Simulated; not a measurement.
**C₂H₄BrNO: a spread of methods and bases**

How do the results and run time of C₂H₄BrNO respond when the settings are drawn wide?

The runs use an electronic-structure code, Gaussian basis; the settings change from run to run.

## Step 1: The relaxed structure

The geometry comes from an earlier relaxation with PBE0-D4 in a triple-zeta def2 set; it is a stationary point, not always the lowest conformer.

SMILES `COC(=N)Br`, 9 atoms, charge 0, spin multiplicity 1.

Atoms are counted from 1 here; the program's logs count them from 0.

Bond lengths: C1–O2 1.420 Å, C1–H6 1.087 Å, C1–H7 1.094 Å, C1–H8 1.094 Å, O2–C3 1.335 Å, C3–N4 1.250 Å, C3–Br5 1.893 Å, N4–H9 1.017 Å. Angles: O2–C1–H6 105.8°, O2–C1–H7 110.9°, O2–C1–H8 110.9°, H6–C1–H7 109.6°, H6–C1–H8 109.6°, H7–C1–H8 109.9°, C1–O2–C3 116.1°, O2–C3–N4 131.5°, O2–C3–Br5 108.6°, N4–C3–Br5 119.9°, C3–N4–H9 113.1°.

Geometry (Å):

```xyz
9
C2H4BrNO
C    -0.8665   -0.8069    0.0828
O    -0.6633    0.5688   -0.2027
C     0.6010    0.9957   -0.1619
N     1.6699    0.3978    0.0870
Br    0.6279    2.8438   -0.5723
H    -1.9386   -0.9696    0.0040
H    -0.5321   -1.0493    1.0954
H    -0.3455   -1.4376   -0.6429
H     1.5356   -0.5888    0.2933
```

## Step 2: PBE/cc-pVDZ

This run has density fitting with def2-universal-jkfit, D3(BJ) dispersion, high accuracy, the search for lower states set to light.

Contents of in.yaml:

```yaml
crystal:
  periodic: [false, false, false]
  atoms:
    - {symbol: C, position_ang: [-0.866521, -0.806889, 0.082833]}
    - {symbol: O, position_ang: [-0.663347, 0.568807, -0.202653]}
    - {symbol: C, position_ang: [0.601048, 0.995661, -0.161876]}
    - {symbol: N, position_ang: [1.669881, 0.397782, 0.086951]}
    - {symbol: Br, position_ang: [0.627916, 2.843820, -0.572283]}
    - {symbol: H, position_ang: [-1.938595, -0.969590, 0.004048]}
    - {symbol: H, position_ang: [-0.532140, -1.049346, 1.095443]}
    - {symbol: H, position_ang: [-0.345482, -1.437607, -0.642894]}
    - {symbol: H, position_ang: [1.535640, -0.588837, 0.293330]}
basis:
  gaussian: {orbitals: cc-pVDZ, fitting: {mean_field: def2-universal-jkfit}}
hamiltonian: {xc: {name: PBE}, dispersion: d3bj}
accuracy: high
scf: {lower_state_search: light}
output: {forces: true}
```

The run is started by

```console
> dft run in.yaml --threads 4 --pin off --events-out ev --progress --plain --max-ram 10444MiB
```

Standard output (excerpt; [...] marks lines left out):

```text
Functional definition: PBE
  name "PBE"
  cite "Perdew, Burke & Ernzerhof, Phys. Rev. Lett. 77, 3865 (1996) doi:10.1103/PhysRevLett.77.3865"
  parent pbe
[...]
642 factors; integrals over basis functions are off by at most 2.4e-1 eV
[...]
mean field -75704.20937715 eV, -2782.0783804541 hartree, gradient 6.3e-8 eV, S^2 0.000000; 0 other end points of the search recorded, 0 dependent functions left out
[...]
reference -75704.20938014 eV, -2782.0783805642 hartree; 33, 33 occupied and 70, 70 virtual orbitals, 642 factors
Total energy: -75704.39921807 eV, -2782.0853569794 hartree
Atom 0 at    -0.866521    -0.806889     0.082833 Å, force     0.060482     0.068099    -0.008743 eV/Å
Atom 1 at    -0.663347     0.568807    -0.202653 Å, force    -1.025260     0.383034    -0.195758 eV/Å
Atom 2 at     0.601048     0.995661    -0.161876 Å, force    -0.300373     0.222977    -0.082495 eV/Å
Atom 3 at     1.669881     0.397782     0.086951 Å, force     1.491485    -0.011415     0.163580 eV/Å
Atom 4 at     0.627916     2.843820    -0.572283 Å, force    -0.022664     0.609795    -0.138861 eV/Å
Atom 5 at    -1.938595    -0.969590     0.004048 Å, force    -0.568362    -0.085408    -0.041902 eV/Å
Atom 6 at    -0.532140    -1.049346     1.095443 Å, force     0.189319    -0.176976     0.536911 eV/Å
Atom 7 at    -0.345482    -1.437607    -0.642894 Å, force     0.286094    -0.377837    -0.361914 eV/Å
Atom 8 at     1.535640    -0.588837     0.293330 Å, force    -0.110721    -0.632268     0.129181 eV/Å
Dipole moment:    -0.388177    -0.609331     0.094422 e Å
```

It took 1.5 s on 4 threads of Intel Xeon Platinum 8488C, shared host.

Largest force 1.500 eV/Å, dipole 3.50 D.

## Step 3: wB97M-V/def2-SVP

Options: the search for lower states set to light.

Edit in.yaml of step 2 so:

```diff
@@ -13,5 +13,4 @@
 basis:
-  gaussian: {orbitals: cc-pVDZ, fitting: {mean_field: def2-universal-jkfit}}
-hamiltonian: {xc: {name: PBE}, dispersion: d3bj}
-accuracy: high
+  gaussian: {orbitals: def2-SVP}
+hamiltonian: {xc: {name: wB97M-V}}
 scf: {lower_state_search: light}
```

The command is unchanged.

Standard output (excerpt; [...] marks lines left out):

```text
Functional definition: wB97M-V
  name "wB97M-V"
  cite "Mardirossian & Head-Gordon, J. Chem. Phys. 144, 214110 (2016) doi:10.1063/1.4952647"
  cite "Becke, J. Chem. Phys. 107, 8554 (1997) doi:10.1063/1.475007"
  cite "Vydrov & Van Voorhis, J. Chem. Phys. 133, 244103 (2010) doi:10.1063/1.3521275"
  # Of w^i u^j: cxij and so on, Table III.
[...]
  gx(w, u) = 1 - cx + cx01*u + cx10*w
  gss(w, u) = css00 + css04*u^4 + css10*w + css20*w^2 + css43*w^4*u^3
  gos(w, u) = cos00 + cos10*w + (cos20 + cos21*u)*w^2 + (cos60 + cos61*u)*w^6
[...]
      + integral(e_c_pw_mod_opposite_spin*gos(b97_w_opposite, b97_u_opposite)) + vv10(b, c)
1075 factors; integrals over basis functions are off by at most 1.5e-3 eV
241 factors; integrals over basis functions are off by at most 8.5e-6 eV
[...]
Total energy: -75702.96578026 eV, -2782.0326791115 hartree
Atom 0 at    -0.866521    -0.806889     0.082833 Å, force    -0.034840     0.338612    -0.079443 eV/Å
Atom 1 at    -0.663347     0.568807    -0.202653 Å, force    -0.114934    -0.189033     0.030160 eV/Å
Atom 2 at     0.601048     0.995661    -0.161876 Å, force    -0.016086     0.337474    -0.077532 eV/Å
Atom 3 at     1.669881     0.397782     0.086951 Å, force     0.244788    -0.035424     0.034828 eV/Å
Atom 4 at     0.627916     2.843820    -0.572283 Å, force    -0.001143     0.105791    -0.023846 eV/Å
Atom 5 at    -1.938595    -0.969590     0.004048 Å, force    -0.252341    -0.097556    -0.005252 eV/Å
Atom 6 at    -0.532140    -1.049346     1.095443 Å, force     0.075611    -0.088447     0.244770 eV/Å
Atom 7 at    -0.345482    -1.437607    -0.642894 Å, force     0.119811    -0.179832    -0.163840 eV/Å
Atom 8 at     1.535640    -0.588837     0.293330 Å, force    -0.020866    -0.191585     0.040154 eV/Å
Dipole moment:    -0.386286    -0.651545     0.104066 e Å
```

Wall time 3.3 s (4 threads of Intel Xeon Platinum 8488C, shared host).

Largest force 0.350 eV/Å, dipole 3.67 D.

## Step 4: r2SCAN/aug-cc-pVDZ

Set apart from the defaults: atoms shaken by 0.03 Å, rVV10 dispersion.

Contents of in.yaml:

```yaml
crystal:
  periodic: [false, false, false]
  atoms:
    - {symbol: C, position_ang: [-0.920183, -0.855710, 0.114861]}
    - {symbol: O, position_ang: [-0.664522, 0.520002, -0.213934]}
    - {symbol: C, position_ang: [0.598455, 1.018026, -0.194843]}
    - {symbol: N, position_ang: [1.722362, 0.372840, 0.057170]}
    - {symbol: Br, position_ang: [0.592894, 2.825672, -0.541968]}
    - {symbol: H, position_ang: [-1.962881, -0.975327, -0.000688]}
    - {symbol: H, position_ang: [-0.518124, -1.055977, 1.141832]}
    - {symbol: H, position_ang: [-0.327982, -1.456203, -0.669160]}
    - {symbol: H, position_ang: [1.574100, -0.579858, 0.284240]}
basis:
  gaussian: {orbitals: aug-cc-pVDZ}
hamiltonian: {xc: {name: r2SCAN}, dispersion: rvv10}
```

Same command.

Standard output (excerpt; [...] marks lines left out):

```text
Functional definition: r2SCAN+rVV10
  name "r2SCAN+rVV10"
  cite "Furness, Kaplan, Ning, Perdew & Sun, J. Phys. Chem. Lett. 11, 8208 (2020) doi:10.1021/acs.jpclett.0c02405"
  cite "Furness, Kaplan, Ning, Perdew & Sun, J. Phys. Chem. Lett. 11, 9248 (2020) doi:10.1021/acs.jpclett.0c03077"
  cite "Vydrov & Van Voorhis, J. Chem. Phys. 133, 244103 (2010) doi:10.1063/1.3521275"
  cite "Sabatini, Gorni & de Gironcoli, Phys. Rev. B 87, 041108(R) (2013) doi:10.1103/PhysRevB.87.041108"
  cite "Ning et al., Phys. Rev. B 106, 075422 (2022) doi:10.1103/PhysRevB.106.075422"
  parent "r2scan"
[...]
1564 factors; their error is unknown
[...]
mean field -75715.39681261 eV, -2782.4895111241 hartree, gradient 2.3e-5 eV, S^2 0.000000; 0 other end points of the search recorded, 0 dependent functions left out
reference -75715.39683619 eV, -2782.4895119909 hartree; 33, 33 occupied and 131, 131 virtual orbitals, 1564 factors
Total energy: -75715.39683619 eV, -2782.4895119909 hartree
```

Run time: 2.9 s. Hardware: 4 threads of Intel Xeon Platinum 8488C, shared host.

## Step 5: wB97/def2-SVPD

Set apart from the defaults: density fitting with def2-universal-jkfit.

Contents of in.yaml:

```yaml
crystal:
  periodic: [false, false, false]
  atoms:
    - {symbol: C, position_ang: [-0.866521, -0.806889, 0.082833]}
    - {symbol: O, position_ang: [-0.663347, 0.568807, -0.202653]}
    - {symbol: C, position_ang: [0.601048, 0.995661, -0.161876]}
    - {symbol: N, position_ang: [1.669881, 0.397782, 0.086951]}
    - {symbol: Br, position_ang: [0.627916, 2.843820, -0.572283]}
    - {symbol: H, position_ang: [-1.938595, -0.969590, 0.004048]}
    - {symbol: H, position_ang: [-0.532140, -1.049346, 1.095443]}
    - {symbol: H, position_ang: [-0.345482, -1.437607, -0.642894]}
    - {symbol: H, position_ang: [1.535640, -0.588837, 0.293330]}
basis:
  gaussian: {orbitals: def2-SVPD, fitting: {mean_field: def2-universal-jkfit}}
hamiltonian: {xc: {name: wB97}}
```

The command is unchanged.

Standard output (excerpt; [...] marks lines left out):

```text
Functional definition: wB97
  name "wB97"
  cite "Chai & Head-Gordon, J. Chem. Phys. 128, 084106 (2008) doi:10.1063/1.2834918"
  cite "Becke, J. Chem. Phys. 107, 8554 (1997) doi:10.1063/1.475007"
[...]
  # The coefficients of nought are those of the uniform gas.
[...]
      + integral(e_c_pw_opposite_spin*poly(b97_u_opposite, 1, cos1, cos2, cos3, cos4))
642 factors; integrals over basis functions are off by at most 2.3e-1 eV
642 factors; integrals over basis functions are off by at most 1.0e-3 eV
[...]
mean field -75712.69492313 eV, -2782.3902185170 hartree, gradient 3.8e-5 eV, S^2 0.000000; 0 other end points of the search recorded, 0 dependent functions left out
reference -75712.69490931 eV, -2782.3902180094 hartree; 33, 33 occupied and 123, 123 virtual orbitals, 642 factors
Total energy: -75712.69490931 eV, -2782.3902180094 hartree
```

Wall time 2.6 s (4 threads of Intel Xeon Platinum 8488C, shared host).

## Step 6: r2SCAN0/x2c-TZVPPall

Set apart from the defaults: D3(BJ) dispersion.

Edit in.yaml of step 5 so:

```diff
@@ -13,3 +13,4 @@
 basis:
-  gaussian: {orbitals: def2-SVPD, fitting: {mean_field: def2-universal-jkfit}}
-hamiltonian: {xc: {name: wB97}}
+  gaussian: {orbitals: x2c-TZVPPall}
+hamiltonian: {xc: {name: r2SCAN0}, dispersion: d3bj}
+output: {forces: true}
```

Same command.

Standard output (excerpt; [...] marks lines left out):

```text
Warning: the engine holds no damping parameters fitted to this dispersion correction and functional, so the run takes those fitted to r2scan0 beside the three-body term, which d3bj leaves out (hamiltonian.dispersion, under Limitations)
Functional definition: r2SCAN0
  name "r2SCAN0"
  cite "Bursch, Neugebauer, Ehlert & Grimme, J. Chem. Phys. 156, 134105 (2022) doi:10.1063/5.0086040"
  cite "Furness, Kaplan, Ning, Perdew & Sun, J. Phys. Chem. Lett. 11, 8208 (2020) doi:10.1021/acs.jpclett.0c02405"
  cite "Furness, Kaplan, Ning, Perdew & Sun, J. Phys. Chem. Lett. 11, 9248 (2020) doi:10.1021/acs.jpclett.0c03077"
  parent r2scan
[...]
1316 factors; their error is unknown
[...]
mean field -76596.16659859 eV, -2814.8572037519 hartree, gradient 4.3e-5 eV, S^2 0.000000; 0 other end points of the search recorded, 0 dependent functions left out
[...]
reference -76596.16660676 eV, -2814.8572040520 hartree; 33, 33 occupied and 195, 195 virtual orbitals, 1316 factors
Total energy: -76596.22740922 eV, -2814.8594385012 hartree
Relativity: scalar
Atom 0 at    -0.866521    -0.806889     0.082833 Å, force    -0.039539    -0.137459     0.026401 eV/Å
Atom 1 at    -0.663347     0.568807    -0.202653 Å, force     0.202631     0.020473     0.017493 eV/Å
Atom 2 at     0.601048     0.995661    -0.161876 Å, force     0.118334    -0.213923     0.060237 eV/Å
Atom 3 at     1.669881     0.397782     0.086951 Å, force    -0.339359    -0.007321    -0.034308 eV/Å
Atom 4 at     0.627916     2.843820    -0.572283 Å, force    -0.008014    -0.148511     0.032292 eV/Å
Atom 5 at    -1.938595    -0.969590     0.004048 Å, force     0.197747     0.044860     0.011285 eV/Å
Atom 6 at    -0.532140    -1.049346     1.095443 Å, force    -0.045739     0.064568    -0.180806 eV/Å
Atom 7 at    -0.345482    -1.437607    -0.642894 Å, force    -0.078087     0.132448     0.123552 eV/Å
Atom 8 at     1.535640    -0.588837     0.293330 Å, force    -0.007975     0.244865    -0.056146 eV/Å
Dipole moment:    -0.419486    -0.631592     0.096027 e Å
```

It took 4.2 s on 4 threads of Intel Xeon Platinum 8488C, shared host; peak memory 0.68 GiB.

Largest force 0.341 eV/Å, dipole 3.67 D.

[end of part 1 of 2]
